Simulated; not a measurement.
# SiH4Se2: a few dozen steps of dynamics

What does SiH4Se2 do in its first 25 fs at constant energy, with the temperature set to 500 K?

Computed with an electronic-structure code, Gaussian basis. Level: r2SCAN/6-31G* with D3(BJ) dispersion.

### Step 1. Structure used throughout

The geometry comes from an earlier relaxation with PBE0-D4 in a triple-zeta def2 set; it is a stationary point, not always the lowest conformer.

SMILES `[SeH][SiH2][SeH]`, 7 atoms, charge 0, spin multiplicity 1.

Atoms are counted from 1 here; the program's logs count them from 0.

Bond lengths: Se1–Si2 2.274 Å, Se1–H4 1.469 Å, Si2–Se3 2.274 Å, Si2–H5 1.483 Å, Si2–H6 1.483 Å, Se3–H7 1.469 Å. Angles: Si2–Se1–H4 92.9°, Se1–Si2–Se3 114.3°, Se1–Si2–H5 112.6°, Se1–Si2–H6 103.5°, Se3–Si2–H5 103.5°, Se3–Si2–H6 112.6°, H5–Si2–H6 110.5°, Si2–Se3–H7 92.9°.

### Step 2. The run

File in.yaml:

```yaml
crystal:
  periodic: [false, false, false]
  atoms:
    - {symbol: Se, position_ang: [-1.925444, -0.265633, 0.386956]}
    - {symbol: Si, position_ang: [0.142746, 0.639762, 0.117253]}
    - {symbol: Se, position_ang: [1.721180, -0.828911, -0.604861]}
    - {symbol: H, position_ang: [-1.971673, -0.761172, -0.994971]}
    - {symbol: H, position_ang: [0.166389, 1.708017, -0.910452]}
    - {symbol: H, position_ang: [0.454611, 1.197793, 1.454880]}
    - {symbol: H, position_ang: [1.473391, -1.757956, 0.505495]}
basis:
  gaussian: {orbitals: "6-31G*"}
magnetization: {spin_polarized: true, initial_magnetization: 0}
hamiltonian: {xc: {name: r2SCAN}, dispersion: d3bj}
md: {timestep: 0.5 fs, n_steps: 50, ensemble: nve, temperature: 500, initial_velocities: maxwell_boltzmann, seed: 352}
```

Started as:

```sh
$ dft run in.yaml --threads 4 --pin off --events-out ev --progress --plain --max-ram 10444MiB
```

The log of the run:

```text
Warning: the engine holds no damping parameters fitted to this dispersion correction and functional, so the run takes those fitted to r2scan beside the three-body term, which d3bj leaves out (hamiltonian.dispersion, under Limitations)
Functional definition: r2SCAN
  name "r2SCAN"
  cite "Furness, Kaplan, Ning, Perdew & Sun, J. Phys. Chem. Lett. 11, 8208 (2020) doi:10.1021/acs.jpclett.0c02405"
  cite "Furness, Kaplan, Ning, Perdew & Sun, J. Phys. Chem. Lett. 11, 9248 (2020) doi:10.1021/acs.jpclett.0c03077"
  parent r2scan
  parameter k0 = 0.174
  parameter k1 = 0.065
  parameter a1 = 4.9479
  exchange = r2scan_x(k0 = k0, k1 = k1, a1 = a1)
  correlation = r2scan_c
1126 factors; their error is unknown
mean field evaluation 1: about -138624.8001 eV, gradient 8.7e0 eV
mean field evaluation 2: about -138625.0631 eV, gradient 6.0e0 eV
mean field evaluation 4: about -138625.3084 eV, gradient 2.1e-1 eV
mean field evaluation 8: about -138625.3035 eV, gradient 1.6e-2 eV
mean field evaluation 16: about -138625.2031 eV, gradient 6.9e-5 eV
mean field -138625.20312652 eV, -5094.3822513622 hartree, gradient 6.9e-5 eV, S^2 0.000000; 0 other end points of the search recorded, 0 dependent functions left out
the calculation of the forces begins
reference -138625.20313790 eV, -5094.3822517803 hartree; 43, 43 occupied and 54, 54 virtual orbitals, 1126 factors
md step     0: t =     0.00 fs  T =   500.0 K  F+E_penalty+E_count = -138625.25705096 eV  E_kin = 0.323150 eV  conserved = -138624.93390096 eV  (29 SCF iters)
these checks for a lower state are left out or cut short: starts, cluster_reference, orbital_swaps, neighbouring_geometries, increment
1126 factors; their error is unknown
mean field -138625.19608365 eV, -5094.3819925412 hartree, gradient 1.6e-5 eV, S^2 0.000000; 0 other end points of the search recorded, 0 dependent functions left out
the calculation of the forces begins
reference -138625.19609502 eV, -5094.3819929594 hartree; 43, 43 occupied and 54, 54 virtual orbitals, 1126 factors
md step     1: t =     0.50 fs  T =   489.2 K  F+E_penalty+E_count = -138625.25000290 eV  E_kin = 0.316198 eV  conserved = -138624.93380497 eV  (31 SCF iters)
these checks for a lower state are left out or cut short: starts, cluster_reference, orbital_swaps, neighbouring_geometries, increment
1126 factors; their error is unknown
mean field -138625.17904360 eV, -5094.3813663311 hartree, gradient 1.7e-5 eV, S^2 0.000000; 0 other end points of the search recorded, 0 dependent functions left out
the calculation of the forces begins
reference -138625.17905498 eV, -5094.3813667493 hartree; 43, 43 occupied and 54, 54 virtual orbitals, 1126 factors
md step     2: t =     1.00 fs  T =   463.2 K  F+E_penalty+E_count = -138625.23295912 eV  E_kin = 0.299354 eV  conserved = -138624.93360496 eV  (31 SCF iters)
[... from here on, the SCF cycles and remarks between the steps are left out ...]
md step     3: t =     1.50 fs  T =   426.5 K  F+E_penalty+E_count = -138625.20900625 eV  E_kin = 0.275661 eV  conserved = -138624.93334508 eV  (31 SCF iters)
md step     4: t =     2.00 fs  T =   385.4 K  F+E_penalty+E_count = -138625.18217974 eV  E_kin = 0.249099 eV  conserved = -138624.93308123 eV  (31 SCF iters)
md step     5: t =     2.50 fs  T =   346.2 K  F+E_penalty+E_count = -138625.15658870 eV  E_kin = 0.223721 eV  conserved = -138624.93286806 eV  (31 SCF iters)
md step     6: t =     3.00 fs  T =   313.8 K  F+E_penalty+E_count = -138625.13556299 eV  E_kin = 0.202818 eV  conserved = -138624.93274521 eV  (31 SCF iters)
md step     7: t =     3.50 fs  T =   291.4 K  F+E_penalty+E_count = -138625.12104653 eV  E_kin = 0.188322 eV  conserved = -138624.93272428 eV  (31 SCF iters)
md step     8: t =     4.00 fs  T =   279.5 K  F+E_penalty+E_count = -138625.11340101 eV  E_kin = 0.180611 eV  conserved = -138624.93278990 eV  (31 SCF iters)
md step     9: t =     4.50 fs  T =   276.5 K  F+E_penalty+E_count = -138625.11162447 eV  E_kin = 0.178715 eV  conserved = -138624.93290897 eV  (30 SCF iters)
md step    10: t =     5.00 fs  T =   279.8 K  F+E_penalty+E_count = -138625.11384821 eV  E_kin = 0.180803 eV  conserved = -138624.93304556 eV  (30 SCF iters)
md step    11: t =     5.50 fs  T =   285.8 K  F+E_penalty+E_count = -138625.11789378 eV  E_kin = 0.184722 eV  conserved = -138624.93317218 eV  (31 SCF iters)
md step    12: t =     6.00 fs  T =   291.6 K  F+E_penalty+E_count = -138625.12170956 eV  E_kin = 0.188434 eV  conserved = -138624.93327543 eV  (31 SCF iters)
md step    13: t =     6.50 fs  T =   294.4 K  F+E_penalty+E_count = -138625.12360515 eV  E_kin = 0.190252 eV  conserved = -138624.93335338 eV  (31 SCF iters)
md step    14: t =     7.00 fs  T =   292.3 K  F+E_penalty+E_count = -138625.12231355 eV  E_kin = 0.188905 eV  conserved = -138624.93340836 eV  (31 SCF iters)
md step    15: t =     7.50 fs  T =   284.0 K  F+E_penalty+E_count = -138625.11697706 eV  E_kin = 0.183536 eV  conserved = -138624.93344078 eV  (31 SCF iters)
md step    16: t =     8.00 fs  T =   268.8 K  F+E_penalty+E_count = -138625.10715591 eV  E_kin = 0.173711 eV  conserved = -138624.93344451 eV  (31 SCF iters)
md step    17: t =     8.50 fs  T =   246.8 K  F+E_penalty+E_count = -138625.09292400 eV  E_kin = 0.159516 eV  conserved = -138624.93340818 eV  (31 SCF iters)
md step    18: t =     9.00 fs  T =   219.3 K  F+E_penalty+E_count = -138625.07504458 eV  E_kin = 0.141729 eV  conserved = -138624.93331559 eV  (48 SCF iters)
md step    19: t =     9.50 fs  T =   188.8 K  F+E_penalty+E_count = -138625.05516800 eV  E_kin = 0.122004 eV  conserved = -138624.93316406 eV  (32 SCF iters)
md step    20: t =    10.00 fs  T =   159.2 K  F+E_penalty+E_count = -138625.03586329 eV  E_kin = 0.102897 eV  conserved = -138624.93296673 eV  (31 SCF iters)
md step    21: t =    10.50 fs  T =   135.5 K  F+E_penalty+E_count = -138625.02035682 eV  E_kin = 0.087592 eV  conserved = -138624.93276522 eV  (32 SCF iters)
md step    22: t =    11.00 fs  T =   122.6 K  F+E_penalty+E_count = -138625.01188134 eV  E_kin = 0.079264 eV  conserved = -138624.93261762 eV  (32 SCF iters)
md step    23: t =    11.50 fs  T =   124.1 K  F+E_penalty+E_count = -138625.01276573 eV  E_kin = 0.080183 eV  conserved = -138624.93258232 eV  (33 SCF iters)
md step    24: t =    12.00 fs  T =   140.6 K  F+E_penalty+E_count = -138625.02355615 eV  E_kin = 0.090866 eV  conserved = -138624.93268991 eV  (32 SCF iters)
md step    25: t =    12.50 fs  T =   169.7 K  F+E_penalty+E_count = -138625.04257368 eV  E_kin = 0.109650 eV  conserved = -138624.93292336 eV  (32 SCF iters)
md step    26: t =    13.00 fs  T =   205.7 K  F+E_penalty+E_count = -138625.06618838 eV  E_kin = 0.132967 eV  conserved = -138624.93322107 eV  (31 SCF iters)
md step    27: t =    13.50 fs  T =   241.8 K  F+E_penalty+E_count = -138625.08977097 eV  E_kin = 0.156273 eV  conserved = -138624.93349838 eV  (31 SCF iters)
md step    28: t =    14.00 fs  T =   271.2 K  F+E_penalty+E_count = -138625.10898355 eV  E_kin = 0.175304 eV  conserved = -138624.93367964 eV  (32 SCF iters)
md step    29: t =    14.50 fs  T =   289.7 K  F+E_penalty+E_count = -138625.12094164 eV  E_kin = 0.187219 eV  conserved = -138624.93372232 eV  (31 SCF iters)
md step    30: t =    15.00 fs  T =   295.9 K  F+E_penalty+E_count = -138625.12487445 eV  E_kin = 0.191246 eV  conserved = -138624.93362894 eV  (31 SCF iters)
md step    31: t =    15.50 fs  T =   291.9 K  F+E_penalty+E_count = -138625.12211115 eV  E_kin = 0.188671 eV  conserved = -138624.93344033 eV  (31 SCF iters)
md step    32: t =    16.00 fs  T =   282.0 K  F+E_penalty+E_count = -138625.11546729 eV  E_kin = 0.182248 eV  conserved = -138624.93321931 eV  (30 SCF iters)
md step    33: t =    16.50 fs  T =   271.2 K  F+E_penalty+E_count = -138625.10828439 eV  E_kin = 0.175255 eV  conserved = -138624.93302905 eV  (31 SCF iters)
md step    34: t =    17.00 fs  T =   263.9 K  F+E_penalty+E_count = -138625.10346155 eV  E_kin = 0.170548 eV  conserved = -138624.93291324 eV  (31 SCF iters)
md step    35: t =    17.50 fs  T =   262.9 K  F+E_penalty+E_count = -138625.10278114 eV  E_kin = 0.169897 eV  conserved = -138624.93288383 eV  (31 SCF iters)
md step    36: t =    18.00 fs  T =   268.9 K  F+E_penalty+E_count = -138625.10670221 eV  E_kin = 0.173777 eV  conserved = -138624.93292499 eV  (31 SCF iters)
md step    37: t =    18.50 fs  T =   281.0 K  F+E_penalty+E_count = -138625.11458776 eV  E_kin = 0.181584 eV  conserved = -138624.93300418 eV  (31 SCF iters)
md step    38: t =    19.00 fs  T =   297.2 K  F+E_penalty+E_count = -138625.12518557 eV  E_kin = 0.192096 eV  conserved = -138624.93308914 eV  (30 SCF iters)
md step    39: t =    19.50 fs  T =   315.6 K  F+E_penalty+E_count = -138625.13712109 eV  E_kin = 0.203963 eV  conserved = -138624.93315804 eV  (30 SCF iters)
md step    40: t =    20.00 fs  T =   334.3 K  F+E_penalty+E_count = -138625.14923553 eV  E_kin = 0.216030 eV  conserved = -138624.93320525 eV  (31 SCF iters)
md step    41: t =    20.50 fs  T =   351.9 K  F+E_penalty+E_count = -138625.16070023 eV  E_kin = 0.227465 eV  conserved = -138624.93323572 eV  (31 SCF iters)
md step    42: t =    21.00 fs  T =   367.8 K  F+E_penalty+E_count = -138625.17095524 eV  E_kin = 0.237695 eV  conserved = -138624.93326069 eV  (31 SCF iters)
md step    43: t =    21.50 fs  T =   381.0 K  F+E_penalty+E_count = -138625.17955475 eV  E_kin = 0.246264 eV  conserved = -138624.93329045 eV  (31 SCF iters)
md step    44: t =    22.00 fs  T =   391.0 K  F+E_penalty+E_count = -138625.18601836 eV  E_kin = 0.252689 eV  conserved = -138624.93332891 eV  (31 SCF iters)
md step    45: t =    22.50 fs  T =   396.7 K  F+E_penalty+E_count = -138625.18976809 eV  E_kin = 0.256395 eV  conserved = -138624.93337274 eV  (31 SCF iters)
md step    46: t =    23.00 fs  T =   397.3 K  F+E_penalty+E_count = -138625.19018691 eV  E_kin = 0.256778 eV  conserved = -138624.93340894 eV  (31 SCF iters)
md step    47: t =    23.50 fs  T =   392.1 K  F+E_penalty+E_count = -138625.18680564 eV  E_kin = 0.253384 eV  conserved = -138624.93342174 eV  (31 SCF iters)
md step    48: t =    24.00 fs  T =   380.9 K  F+E_penalty+E_count = -138625.17955954 eV  E_kin = 0.246168 eV  conserved = -138624.93339164 eV  (31 SCF iters)
md step    49: t =    24.50 fs  T =   364.8 K  F+E_penalty+E_count = -138625.16905461 eV  E_kin = 0.235745 eV  conserved = -138624.93331000 eV  (48 SCF iters)
these checks for a lower state are left out or cut short: starts, cluster_reference, orbital_swaps, neighbouring_geometries, increment
1126 factors; their error is unknown
mean field -138625.10351738 eV, -5094.3785907938 hartree, gradient 2.0e-5 eV, S^2 0.000000; 0 other end points of the search recorded, 0 dependent functions left out
the calculation of the forces begins
reference -138625.10352881 eV, -5094.3785912138 hartree; 43, 43 occupied and 54, 54 virtual orbitals, 1126 factors
1126 factors; their error is unknown
mean field evaluation 416: about -138625.2102 eV, gradient 4.6e-5 eV
mean field -138625.10351738 eV, -5094.3785907938 hartree, gradient 2.0e-5 eV, S^2 0.000000; 1 other end points of the search recorded, 0 dependent functions left out
the calculation of the forces begins
reference -138625.10352881 eV, -5094.3785912138 hartree; 43, 43 occupied and 54, 54 virtual orbitals, 1126 factors
md step    50: t =    25.00 fs  T =   345.8 K  F+E_penalty+E_count = -138625.15668179 eV  E_kin = 0.223496 eV  conserved = -138624.93318618 eV  (48 SCF iters)
Total energy: -138625.15669322 eV, -5094.3805449698 hartree
Atom 0 at    -1.972971    -0.248226     0.400859 Å, force    -0.182383    -0.362403    -0.870369 eV/Å
Atom 1 at     0.118871     0.594304     0.113108 Å, force     0.587241    -0.268082     1.093535 eV/Å
Atom 2 at     1.774469    -0.831920    -0.618887 Å, force    -0.174308     0.198296    -0.063464 eV/Å
Atom 3 at    -2.102787    -0.736816    -1.042792 Å, force     0.131688     0.328182     0.913828 eV/Å
Atom 4 at     0.210813     1.689629    -0.808957 Å, force    -0.100735     0.651631    -0.935677 eV/Å
Atom 5 at     0.473423     1.238333     1.439911 Å, force    -0.205495    -0.460118    -0.267238 eV/Å
Atom 6 at     1.755043    -1.665957     0.591952 Å, force    -0.056007    -0.087505     0.129385 eV/Å
Dipole moment:    -0.036573    -0.023861    -0.002157 e Å
```

Run time: 2.4 min. Hardware: 4 threads of Arm Neoverse V2, shared host; peak memory 0.28 GiB.

### Step 3. The trajectory

One row in 4; energies are counted from the first frame:

| time (fs) | T (K) | potential (meV) | conserved (meV) | Si2–H5 (Å) |
| --- | --- | --- | --- | --- |
| 0.0 | 500 | 0.0 | 0.00 | 1.483 |
| 2.0 | 385 | 74.9 | 0.82 | 1.548 |
| 4.0 | 279 | 143.6 | 1.11 | 1.580 |
| 6.0 | 292 | 135.3 | 0.63 | 1.559 |
| 8.0 | 269 | 149.9 | 0.46 | 1.497 |
| 10.0 | 159 | 221.2 | 0.93 | 1.428 |
| 12.0 | 141 | 233.5 | 1.21 | 1.403 |
| 14.0 | 271 | 148.1 | 0.22 | 1.445 |
| 16.0 | 282 | 141.6 | 0.68 | 1.518 |
| 18.0 | 269 | 150.3 | 0.98 | 1.573 |
| 20.0 | 334 | 107.8 | 0.70 | 1.579 |
| 22.0 | 391 | 71.0 | 0.57 | 1.536 |
| 24.0 | 381 | 77.5 | 0.51 | 1.466 |

Positions (Å) and forces (eV/Å) at 25.0 fs:

```xyz
7

Se   -1.973   -0.248    0.401   -0.182   -0.362   -0.870
Si    0.119    0.594    0.113    0.587   -0.268    1.094
Se    1.774   -0.832   -0.619   -0.174    0.198   -0.063
H    -2.103   -0.737   -1.043    0.132    0.328    0.914
H     0.211    1.690   -0.809   -0.101    0.652   -0.936
H     0.473    1.238    1.440   -0.205   -0.460   -0.267
H     1.755   -1.666    0.592   -0.056   -0.088    0.129
```

### Step 4. Outcome

| quantity | value |
| --- | --- |
| length | 50 steps of 0.5 fs |
| temperature, first and last frame | 500, 346 K |
| temperature, second half | mean 312 K, from 170 to 397 K |
| swing of the potential | 245 meV |
| largest change of the conserved energy | 1.32 meV |
| range of Si2–H5 | 1.403 to 1.583 Å |

**Reading.** The temperature starts at 500 K and ranges from 123 to 500 K; in so small a system it swings widely. The conserved energy moves by 1.32 meV, 0.5 % of the potential's swing, so the step is short enough for this stretch. Si2–H5 swings most, by 0.18 Å; no bond breaks. A run of 25 fs gives no averages.
